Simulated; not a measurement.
# Sn3Te (Pm-3m): notebook

One crystal, Sn3Te, is run at these levels: LDA; tasks: single point, equation of state.

Everything below comes from runs of the program. Logs are shortened: lines on timing, memory, paths and dates and some standing lists are left out, and cuts for length are marked.

### Step 1. The crystal as given

Symmetry: Pm-3m, No. 221, cubic system. The conventional cell has a = 4.866 Å, b = 4.866 Å, c = 4.866 Å, α = 90.00°, β = 90.00°, γ = 90.00°. Te (site symmetry m-3m) has 12 Sn at 3.44 Å as nearest neighbours. Sn (site symmetry 4/mmm) is surrounded by 4 Te at 3.44 Å and 8 Sn at 3.44 Å.

The cell comes from a database or a generator and needn't be the stable form of this composition.

### Step 2. Single point, LDA, 27.07 Å³/atom (volume scaled by 0.94)

The input, input.yaml:

```yaml
crystal:
  lattice:
    - [4.7662957215, 0.0, 0.0]
    - [0.0, 4.7662957215, 0.0]
    - [0.0, 0.0, 4.7662957215]
  atoms:
    - { symbol: Te, position: [0.0, 0.0, 0.0] }
    - { symbol: Sn, position: [0.0, 0.5, 0.5] }
    - { symbol: Sn, position: [0.5, 0.0, 0.5] }
    - { symbol: Sn, position: [0.5, 0.5, 0.0] }
hamiltonian:
  xc: lda
  pseudopotentials: { kind: paw }
kpoints:
  mp_grid: { grid: [6, 6, 6] }
scf:
  occupations: { method: fermi_dirac, width: 0.05 }
output:
  forces: true
  stress: true
  eigenvalues: true
```

Potentials or basis: built-in PAW.

The run is started by

```bash
dft run input.yaml --threads 2 --pin off --max-ram 5632MiB --backend cpu --events-out ev --progress --plain --runs-dir out
```

Standard output:

```text
Warning: RAYON_NUM_THREADS=2 ignored (pool sized by the plan → 2); use --threads N
Engine: dft, aarch64-unknown-linux-gnu
Pseudopotentials: kind: paw
Pseudopotential: Te, paw, valence charge 16, recommended cutoff 420 eV (normal), Te.paw
Pseudopotential: Sn, paw, valence charge 14, recommended cutoff 420 eV (normal), Sn.paw
Functional definition: SPW92
  exchange = slater_x
  correlation = pw_c
Crystal: 4 atoms, lattice volume = 108.279 Å³
Basis set: ecut = 420 eV, 2103 PW (Γ)
Bands: 35, of which v1, the nominal top of the filled ones, is band 29 counted from 1 (28 counted from 0)
Symmetry: 48 space group operations
Space group: Pm-3m (ITA 221), of the structure as read, at distance tolerance 4.8e-5 Å
k-points: 20 of 216
Non-local potential: Te, projectors of the file, l = 0: 2, l = 1: 2, l = 2: 2, l = 3: 2
Non-local potential: Sn, projectors of the file, l = 0: 2, l = 1: 2, l = 2: 2, l = 3: 2
PAW form: soft (Blöchl's): semilocal exchange-correlation on the pseudo side does not see the compensation charge
PAW frozen core: Te, regenerated for the run's functional, and the local potential with it (the file was generated under x = pbe(κ = 0.804, μ = 0.2195149727645171), c = pbe(β = 0.06672455060314922))
PAW frozen core: Sn, regenerated for the run's functional, and the local potential with it (the file was generated under x = pbe(κ = 0.804, μ = 0.2195149727645171), c = pbe(β = 0.06672455060314922))
PAW one-centre angular grid: Te, 590 points (default); XC on 64 Gauss nodes
PAW one-centre angular grid: Sn, 590 points (default); XC on 64 Gauss nodes
Initial density: superposition of atomic densities (neutral atoms: chi_scale 0, normalization atom), corrected by the library's trained network
Initial wavefunctions: pseudopotential atomic-orbital guess
Functional: x = slater, c = lda
SCF iter   1: F=—  HF=-24465.550222 eV  |F-HF|=—  |Δ(HF+E_count)|=         —  Δρ=6.93e-3  dr2=2.68e-2  ethr=1.77e-3  ⟨swp⟩=7.9  Hψ=3336  notcnv=0  defer=1
preconditioner: auto → Kerker (q_TF=auto, 2.459 Å⁻¹)  [metal: Δε(μ)=0.047 eV  Ē_g=17.636 eV  σ=0.050 eV  W_gap=0.23  n_scr=26 (ndim 8)  ℏωp=24.7 eV  f_vac=0.000  D(μ)=3.08/eV (n_scr^D=18)]
SCF iter   2: F=—  HF=-24465.540949 eV  |F-HF|=—  |Δ(HF+E_count)|=   9.27e-3  Δρ=3.61e-3  dr2=8.59e-3  ethr=4.62e-5  ⟨swp⟩=2.4  Hψ=1231  notcnv=0  defer=6
SCF iter   3: F=—  HF=-24465.537904 eV  |F-HF|=—  |Δ(HF+E_count)|=   3.05e-3  Δρ=6.01e-4  dr2=6.92e-4  ethr=1.48e-5  ⟨swp⟩=2.1  Hψ=1264  notcnv=0  defer=6
SCF iter   4: F=—  HF=-24465.537692 eV  |F-HF|=—  |Δ(HF+E_count)|=   2.12e-4  Δρ=1.98e-4  dr2=9.80e-5  ethr=1.19e-6  ⟨swp⟩=2.0  Hψ=1268  notcnv=0  defer=6
SCF iter   5: F=—  HF=-24465.537649 eV  |F-HF|=—  |Δ(HF+E_count)|=   4.24e-5  Δρ=7.00e-5  dr2=8.94e-6  ethr=1.69e-7  ⟨swp⟩=2.0  Hψ=1247  notcnv=0  defer=6
SCF iter   6: F=—  HF=-24465.537647 eV  |F-HF|=—  |Δ(HF+E_count)|=   2.14e-6  Δρ=1.48e-5  dr2=3.06e-7  ethr=1.54e-8  ⟨swp⟩=2.0  Hψ=844  notcnv=0  defer=6
SCF iter   7: F=-24465.537647 eV  HF=-24465.537647 eV  |F-HF|=2.91e-8  |Δ(HF+E_count)|=   6.99e-9  Δρ=5.17e-6  dr2=3.34e-8  ethr=1.72e-10  ⟨swp⟩=8.2  Hψ=3208  notcnv=0
SCF 1 converged in 7 iterations: F = -24465.537647 eV  dr2 = 3.34e-8
SCF converged after 7 iterations
Free energy (F): -24465.537647 eV
Harris-Foulkes:  -24465.537647 eV  (|F-HF|=2.91e-8)
Internal energy: -24465.512201 eV  (E = F + TS)
E sigma→0 (E₀):  -24465.524924 eV
Entropy (-TS):   -0.025446 eV (-6.361 meV/atom)
Fermi energy:    10.995843 eV
--- Per-component energies (eV) ---
  E_band       = -467.909243
  E_kinetic    = 744.193915
  E_local      = -3488.865886  (includes V_loc(G=0)·N_el)
  E_nonlocal   = -390.436887
  E_hartree    = 2252.990465
  E_xc         = -1263.891204
  E_vxc        = -403.795845  (∫ρ·V_xc dr)
  E_paw        = -16486.678216  (= ΣΔE_a)
  E_vpaw       = -1434.999520  (= ΣTr[D̂ρ^β])
  E_aug_tail   = -0.000189  (compensation charges beyond the density's cutoff)
  E_ewald      = -5834.777555
  E_core_change = 1.953356  (= ΣΔE_core)
  E_smearing   = -0.025446  (= −TS)
  E_closure    = -0.000000  (closes the sum)
  Σ components = -24465.537647   (vs F -24465.537647, Δ=0.00e0)
--- Forces (eV/Å), atoms counted from 1 ---
  atom   1  Te    -0.00000000     0.00000000     0.00000000
  atom   2  Sn     0.00000000     0.00000000     0.00000000
  atom   3  Sn     0.00000000    -0.00000000    -0.00000000
  atom   4  Sn     0.00000000    -0.00000000     0.00000000
  max |Σ_I F_I| component: 9.87e-29 eV/Å
--- Stress (GPa, compression-positive) ---
       -0.727486       0.000000       0.000000
        0.000000      -0.727486       0.000000
       -0.000000       0.000000      -0.727486
  P = ⅓ Tr σ = -0.7275 GPa (-7.275 kbar)
--- Band table (eV; the first three rows and the last of 20) ---
  k-point 0: bands = ["-26.1572", "-26.1572", "-26.1572", "-26.1568", "-26.1568", "-10.5357", "-10.5357", "-10.5357", "-10.5001", "-10.5001", "-10.4936", "-10.4393", "-10.4393", "-10.4393", "-10.3697", "-10.3487", "-10.3487", "-10.3000", "-10.3000", "-10.3000", "-1.7698", "2.8573", "5.9049", "5.9049", "6.5571", "6.5571", "6.5571", "11.4375", "11.4375", "11.4375", "12.9602", "12.9602", "12.9602", "15.7479", "16.0026"]
  k-point 1: bands = ["-26.1572", "-26.1572", "-26.1572", "-26.1568", "-26.1568", "-10.5330", "-10.5222", "-10.5222", "-10.4992", "-10.4921", "-10.4843", "-10.4420", "-10.4393", "-10.4393", "-10.3769", "-10.3564", "-10.3485", "-10.3157", "-10.3157", "-10.3000", "-1.6402", "2.5696", "4.8650", "5.9883", "6.7464", "6.7464", "8.1857", "10.9781", "11.0231", "11.0231", "12.0955", "12.7196", "12.7196", "16.1291", "16.5149"]
  k-point 2: bands = ["-26.1572", "-26.1572", "-26.1572", "-26.1568", "-26.1566", "-10.5270", "-10.4975", "-10.4877", "-10.4877", "-10.4719", "-10.4607", "-10.4480", "-10.4365", "-10.4365", "-10.3954", "-10.3766", "-10.3574", "-10.3574", "-10.3482", "-10.3000", "-1.3147", "1.8084", "4.4185", "6.1785", "7.2709", "7.2709", "9.5212", "9.8901", "9.8901", "10.9991", "11.1480", "13.0306", "13.0306", "15.2231", "15.5912"]
  k-point 19: bands = ["-26.1574", "-26.1574", "-26.1574", "-26.1563", "-26.1563", "-10.5222", "-10.4986", "-10.4986", "-10.4986", "-10.4699", "-10.4699", "-10.4699", "-10.4249", "-10.4249", "-10.3669", "-10.3669", "-10.3669", "-10.3358", "-10.3358", "-10.3358", "-0.3252", "4.0299", "4.0299", "4.0299", "5.5130", "5.5130", "5.5130", "6.4178", "14.0602", "14.0602", "14.0602", "16.6225", "16.6225", "16.6225", "16.7243"]
```

Wall time 2.3 s (2 threads of Arm Neoverse V1, shared host); peak memory 0.38 GiB.

Results:

```yaml
Free_energy: -24465.5376 eV
Pressure: -0.7 GPa
Band_gap_on_the_k_mesh: none (metal or under the smearing width)
```

Caveat: the PAW data sets come from PBE, with cores solved anew for the run's functional, which leaves a small shift of forces and pressure.

### Step 3. Single point, LDA, 27.65 Å³/atom (volume scaled by 0.96)

Edit input.yaml of step 2 so:

```diff
@@ -2,5 +2,5 @@
   lattice:
-    - [4.7662957215, 0.0, 0.0]
-    - [0.0, 4.7662957215, 0.0]
-    - [0.0, 0.0, 4.7662957215]
+    - [4.7998622902, 0.0, 0.0]
+    - [0.0, 4.7998622902, 0.0]
+    - [0.0, 0.0, 4.7998622902]
   atoms:
```

Potentials or basis: built-in PAW.

The run is started by

```bash
dft run input.yaml --threads 2 --pin off --max-ram 5632MiB --backend cpu --events-out ev --progress --plain --runs-dir out
```

It took 2.8 s on 2 threads of Arm Neoverse V1, shared host; peak memory 0.39 GiB.

It converged, with:

| Item | Value |
| --- | --- |
| Free energy | -24465.5198 eV |
| Pressure | -1.7 GPa |
| Band gap on the k mesh | none (metal or under the smearing width) |

Caveat: the PAW data sets come from PBE, with cores solved anew for the run's functional, which leaves a small shift of forces and pressure.

### Step 4. Single point, LDA, 28.22 Å³/atom (volume scaled by 0.98)

Edit input.yaml of step 3 so:

```diff
@@ -2,5 +2,5 @@
   lattice:
-    - [4.7998622902, 0.0, 0.0]
-    - [0.0, 4.7998622902, 0.0]
-    - [0.0, 0.0, 4.7998622902]
+    - [4.8329658348, 0.0, 0.0]
+    - [0.0, 4.8329658348, 0.0]
+    - [0.0, 0.0, 4.8329658348]
   atoms:
```

The run is started by

```bash
dft run input.yaml --threads 2 --pin off --max-ram 5632MiB --backend cpu --events-out ev --progress --plain --runs-dir out
```

Wall time 2.7 s (2 threads of Arm Neoverse V1, shared host); peak memory 0.39 GiB.

The run converged. Its results:

```
Free energy            : -24465.4880 eV
Pressure               : -2.7 GPa
Band gap on the k mesh : none (metal or under the smearing width)
```

Caveat: the PAW data sets come from PBE, with cores solved anew for the run's functional, which leaves a small shift of forces and pressure.

### Step 5. Single point, LDA, 28.80 Å³/atom

Edit input.yaml of step 4 so:

```diff
@@ -2,5 +2,5 @@
   lattice:
-    - [4.8329658348, 0.0, 0.0]
-    - [0.0, 4.8329658348, 0.0]
-    - [0.0, 0.0, 4.8329658348]
+    - [4.865622, 0.0, 0.0]
+    - [0.0, 4.865622, 0.0]
+    - [0.0, 0.0, 4.865622]
   atoms:
@@ -21 +21,5 @@
   eigenvalues: true
+  write_density: true
+  write_potential: true
+  elf: true
+  volumetric_format: npy
```

The run is started by

```bash
dft run input.yaml --threads 2 --pin off --max-ram 5632MiB --backend cpu --events-out ev --progress --plain --runs-dir out
```

Wall time 3.6 s (2 threads of Arm Neoverse V1, shared host); peak memory 0.4 GiB.

It converged, with:

| Quantity | Value |
| --- | --- |
| Free energy | -24465.4438 eV |
| Pressure | -3.5 GPa |
| Band gap on the k mesh | none (metal or under the smearing width) |

Caveat: the PAW data sets come from PBE, with cores solved anew for the run's functional, which leaves a small shift of forces and pressure.

### Step 6. Single point, LDA, 29.37 Å³/atom (volume scaled by 1.02)

Edit input.yaml of step 5 so:

```diff
@@ -2,5 +2,5 @@
   lattice:
-    - [4.865622, 0.0, 0.0]
-    - [0.0, 4.865622, 0.0]
-    - [0.0, 0.0, 4.865622]
+    - [4.8978456013, 0.0, 0.0]
+    - [0.0, 4.8978456013, 0.0]
+    - [0.0, 0.0, 4.8978456013]
   atoms:
@@ -21,5 +21 @@
   eigenvalues: true
-  write_density: true
-  write_potential: true
-  elf: true
-  volumetric_format: npy
```

Potentials or basis: built-in PAW.

The run is started by

```bash
dft run input.yaml --threads 2 --pin off --max-ram 5632MiB --backend cpu --events-out ev --progress --plain --runs-dir out
```

It took 2.9 s on 2 threads of Arm Neoverse V1, shared host; peak memory 0.39 GiB.

Results (log left out):

| Item | Value |
| --- | --- |
| Free energy | -24465.3884 eV |
| Pressure | -4.2 GPa |
| Band gap on the k mesh | none (metal or under the smearing width) |

Caveat: the PAW data sets come from PBE, with cores solved anew for the run's functional, which leaves a small shift of forces and pressure.

### Step 7. Single point, LDA, 29.95 Å³/atom (volume scaled by 1.04)

Edit input.yaml of step 6 so:

```diff
@@ -2,5 +2,5 @@
   lattice:
-    - [4.8978456013, 0.0, 0.0]
-    - [0.0, 4.8978456013, 0.0]
-    - [0.0, 0.0, 4.8978456013]
+    - [4.9296506847, 0.0, 0.0]
+    - [0.0, 4.9296506847, 0.0]
+    - [0.0, 0.0, 4.9296506847]
   atoms:
```

The run is started by

```bash
dft run input.yaml --threads 2 --pin off --max-ram 5632MiB --backend cpu --events-out ev --progress --plain --runs-dir out
```

Run time: 2.8 s. Hardware: 2 threads of Arm Neoverse V1, shared host; peak memory 0.39 GiB.

Results (log left out):

* Free energy: -24465.3232 eV
* Pressure: -4.9 GPa
* Band gap on the k mesh: none (metal or under the smearing width)

Caveat: the PAW data sets come from PBE, with cores solved anew for the run's functional, which leaves a small shift of forces and pressure.

### Step 8. Single point, LDA, 30.53 Å³/atom (volume scaled by 1.06)

Edit input.yaml of step 7 so:

```diff
@@ -2,5 +2,5 @@
   lattice:
-    - [4.9296506847, 0.0, 0.0]
-    - [0.0, 4.9296506847, 0.0]
-    - [0.0, 0.0, 4.9296506847]
+    - [4.9610505803, 0.0, 0.0]
+    - [0.0, 4.9610505803, 0.0]
+    - [0.0, 0.0, 4.9610505803]
   atoms:
```

The run is started by

```bash
dft run input.yaml --threads 2 --pin off --max-ram 5632MiB --backend cpu --events-out ev --progress --plain --runs-dir out
```

It took 2.9 s on 2 threads of Arm Neoverse V1, shared host; peak memory 0.4 GiB.

The run converged. Its results:

```
Free energy            : -24465.2490 eV
Pressure               : -5.4 GPa
Band gap on the k mesh : none (metal or under the smearing width)
```

Caveat: the PAW data sets come from PBE, with cores solved anew for the run's functional, which leaves a small shift of forces and pressure.

### Step 9. Equation of state, LDA

Potentials or basis: built-in PAW.

No new run: the results of the series are fitted here.

What came out:

```yaml
Equilibrium_volume: "26.70 Å³/atom (rough: see the caveat)"
Bulk_modulus: 54 GPa (rough)
```

Energy against volume, from the lowest point:
```csv
volume (Å³/atom),energy (meV/atom)
27.070,0.00
27.646,4.47
28.222,12.41
28.798,23.47
29.373,37.30
29.949,53.62
30.525,72.15
```

Caveat: the minimum lies near or beyond the end of the volumes run.
